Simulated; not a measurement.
# C3H9AlO: a spread of methods and bases, part 2 of 2

Gaussian basis; the settings change from run to run. The steps go on from the part before.

### Step 9. wB97X/6-31G

Options: multiplicity 3.

in.yaml

```yaml
crystal:
  periodic: [false, false, false]
  atoms:
    - {symbol: C, position_ang: [-1.585740, -0.566117, 1.118373]}
    - {symbol: O, position_ang: [-0.576596, -1.003921, 0.264322]}
    - {symbol: C, position_ang: [0.464559, -0.043122, 0.124675]}
    - {symbol: C, position_ang: [1.586455, -0.703243, -0.662365]}
    - {symbol: Al, position_ang: [-0.127021, 1.598253, -0.845211]}
    - {symbol: H, position_ang: [-1.211088, -0.390509, 2.137702]}
    - {symbol: H, position_ang: [-2.359658, -1.333798, 1.151522]}
    - {symbol: H, position_ang: [-2.046988, 0.371870, 0.759443]}
    - {symbol: H, position_ang: [0.855149, 0.206197, 1.126666]}
    - {symbol: H, position_ang: [2.445269, -0.031911, -0.751998]}
    - {symbol: H, position_ang: [1.922860, -1.617382, -0.163507]}
    - {symbol: H, position_ang: [1.264012, -0.984106, -1.669650]}
    - {symbol: H, position_ang: [0.817398, 2.880479, -0.852473]}
    - {symbol: H, position_ang: [-1.461610, 1.588110, -1.708599]}
basis:
  gaussian: {orbitals: 6-31G}
magnetization: {spin_polarized: true, initial_magnetization: 2}
hamiltonian: {xc: {name: wB97X}}
output: {forces: true}
```

On the command line:

```sh
$ dft run in.yaml --threads 4 --pin off --events-out ev --progress --plain --max-ram 10444MiB
```

Output, cut to the lines that bear on the results:

```text
Functional definition: wB97X
  name "wB97X"
  cite "Chai & Head-Gordon, J. Chem. Phys. 128, 084106 (2008) doi:10.1063/1.2834918"
  cite "Becke, J. Chem. Phys. 107, 8554 (1997) doi:10.1063/1.475007"
[...]
  # The coefficients of nought are those of the uniform gas.
[...]
      + exact_x_lr(omega)
[...]
      + integral(e_c_pw_opposite_spin*poly(b97_u_opposite, 1, cos1, cos2, cos3, cos4))
882 factors; integrals over basis functions are off by at most 1.9e-4 eV
340 factors; integrals over basis functions are off by at most 4.8e-6 eV
[...]
mean field -11892.57692556 eV, -437.0441409362 hartree, gradient 7.4e-5 eV, S^2 2.004388; 0 other end points of the search recorded, 0 dependent functions left out
[...]
reference -11892.57690368 eV, -437.0441401320 hartree; 25, 23 occupied and 42, 44 virtual orbitals, 882 factors
Total energy: -11892.57690368 eV, -437.0441401320 hartree
[...]
Atom 4 at    -0.127021     1.598253    -0.845211 Å, force    -1.070025     2.784587    -1.181532 eV/Å
Atom 5 at    -1.211088    -0.390509     2.137702 Å, force     0.068085    -0.024739    -0.150064 eV/Å
Atom 6 at    -2.359658    -1.333798     1.151522 Å, force     0.121697    -0.059460    -0.025508 eV/Å
Atom 7 at    -2.046988     0.371870     0.759443 Å, force     0.230211    -0.288089    -0.013831 eV/Å
Atom 8 at     0.855149     0.206197     1.126666 Å, force    -0.556011     0.932487    -0.035005 eV/Å
Atom 9 at     2.445269    -0.031911    -0.751998 Å, force    -0.091836     0.032777    -0.006664 eV/Å
Atom 10 at     1.922860    -1.617382    -0.163507 Å, force    -0.045276    -0.093718     0.249674 eV/Å
Atom 11 at     1.264012    -0.984106    -1.669650 Å, force    -0.030036     0.078520     0.012209 eV/Å
Atom 12 at     0.817398     2.880479    -0.852473 Å, force     0.501227    -0.225977     0.315576 eV/Å
Atom 13 at    -1.461610     1.588110    -1.708599 Å, force    -0.206557    -0.601094     0.026288 eV/Å
Dipole moment:     0.147336    -0.916357     0.770387 e Å
```

Run time: 3.5 s. Hardware: 4 threads of INTEL XEON PLATINUM 8581C at 2.30GHz, shared host; peak memory 0.38 GiB.

Largest force 4.992 eV/Å, dipole 5.79 D, ⟨S²⟩ 2.004.

### Step 10. BLYP/aug-cc-pVTZ

Options: unrestricted orbitals, D3(BJ) with three-body dispersion.

in.yaml, as its differences from that of step 9:

```diff
@@ -18,5 +18,5 @@
 basis:
-  gaussian: {orbitals: 6-31G}
-magnetization: {spin_polarized: true, initial_magnetization: 2}
-hamiltonian: {xc: {name: wB97X}}
+  gaussian: {orbitals: aug-cc-pVTZ}
+magnetization: {spin_polarized: true, initial_magnetization: 0}
+hamiltonian: {xc: {name: BLYP}, dispersion: d3bjatm}
 output: {forces: true}
```

Launched as before.

Output, cut to the lines that bear on the results:

```text
Functional definition: BLYP
  name "BLYP"
  cite "Becke, Phys. Rev. A 38, 3098 (1988) doi:10.1103/PhysRevA.38.3098"
  cite "Lee, Yang & Parr, Phys. Rev. B 37, 785 (1988) doi:10.1103/PhysRevB.37.785"
[...]
1738 factors; their error is unknown
[...]
mean field -11900.55605079 eV, -437.3373683800 hartree, gradient 6.8e-5 eV, S^2 0.000000; 0 other end points of the search recorded, 0 dependent functions left out
[...]
reference -11900.55655259 eV, -437.3373868208 hartree; 24, 24 occupied and 417, 417 virtual orbitals, 1738 factors
Total energy: -11901.12797036 eV, -437.3583860365 hartree
Atom 0 at    -1.585740    -0.566117     1.118373 Å, force    -0.594184     0.112314     0.431302 eV/Å
Atom 1 at    -0.576596    -1.003921     0.264322 Å, force    -0.024584    -0.771028    -0.390150 eV/Å
Atom 2 at     0.464559    -0.043122     0.124675 Å, force     0.378270     0.483786     0.043816 eV/Å
[...]
Atom 4 at    -0.127021     1.598253    -0.845211 Å, force    -0.062128     0.211604    -0.078777 eV/Å
Atom 5 at    -1.211088    -0.390509     2.137702 Å, force     0.044451     0.039991     0.170260 eV/Å
Atom 6 at    -2.359658    -1.333798     1.151522 Å, force    -0.109982    -0.102115     0.012435 eV/Å
Atom 7 at    -2.046988     0.371870     0.759443 Å, force    -0.077842     0.144045    -0.023760 eV/Å
Atom 8 at     0.855149     0.206197     1.126666 Å, force     0.051092     0.044612     0.137576 eV/Å
Atom 9 at     2.445269    -0.031911    -0.751998 Å, force     0.115906     0.070299    -0.015951 eV/Å
Atom 10 at     1.922860    -1.617382    -0.163507 Å, force     0.062795    -0.134445     0.060174 eV/Å
Atom 11 at     1.264012    -0.984106    -1.669650 Å, force    -0.031155    -0.041508    -0.137682 eV/Å
Atom 12 at     0.817398     2.880479    -0.852473 Å, force     0.031972     0.045174    -0.010832 eV/Å
Atom 13 at    -1.461610     1.588110    -1.708599 Å, force    -0.029226    -0.006696    -0.042501 eV/Å
Dipole moment:     0.044922     0.046861     0.187499 e Å
```

Run time: 7 s. Hardware: 4 threads of INTEL XEON PLATINUM 8581C at 2.30GHz, shared host; peak memory 1.1 GiB.

Largest force 0.864 eV/Å, dipole 0.95 D, ⟨S²⟩ 0.000.

### Step 11. All runs side by side

| level | charge | multiplicity | geometry | functions | energy (eV) | time |
| --- | --- | --- | --- | --- | --- | --- |
| B2GP-PLYP/cc-pVTZ | 1 | 2 | relaxed | 280 | -11884.333 | 1.8 min |
| RPBE/STO-3G | 1 | 2 | shaken | 38 | -11739.410 | 0.35 s |
| LC-wPBE/aug-pcseg-2 | 0 | 1 | relaxed | 441 | -11897.752 | 6.5 s |
| PBE/def2-TZVPP | 0 | 1 | shaken | 292 | -11890.187 | 1 s |
| B3LYP/x2c-TZVPPall | 0 | 1 | scaled | 292 | -11917.902 | 2 s |
| wB97X-V/cc-pVTZ | 0 | 1 | relaxed | 280 | -11900.116 | 4.3 s |
| BLYP/cc-pVDZ | 0 | 1 | scaled | 119 | -11895.162 | 0.6 s |
| wB97X/6-31G | 0 | 3 | relaxed | 67 | -11892.577 | 3.5 s |
| BLYP/aug-cc-pVTZ | 0 | 1 | relaxed | 441 | -11901.128 | 7 s |

### Step 12. Results

What follows sums up all 2 parts.

```
                                         quantity                       value
                                             runs                           9
                                         quickest         RPBE/STO-3G, 0.35 s
                                          slowest  B2GP-PLYP/cc-pVTZ, 1.8 min
spread of total energies, same state and geometry                      3.4 eV
                  dipole, same state and geometry              0.95 to 1.08 D
```

In words: Run time spans a factor of 304, from RPBE/STO-3G to B2GP-PLYP/cc-pVTZ. The jobs differ in tasks and options as well as level. The totals spread over 3 eV; they can't be compared across methods or bases. At the PBE0-D4/def2-TZVP geometry and in the same state, runs without warnings or point charges leave forces up to 0.86 eV/Å (BLYP/aug-cc-pVTZ).

Hardware used for the timed runs behind this: 4 threads of Intel Xeon Platinum 8581C. The machines were shared with other jobs. The program was a development build.
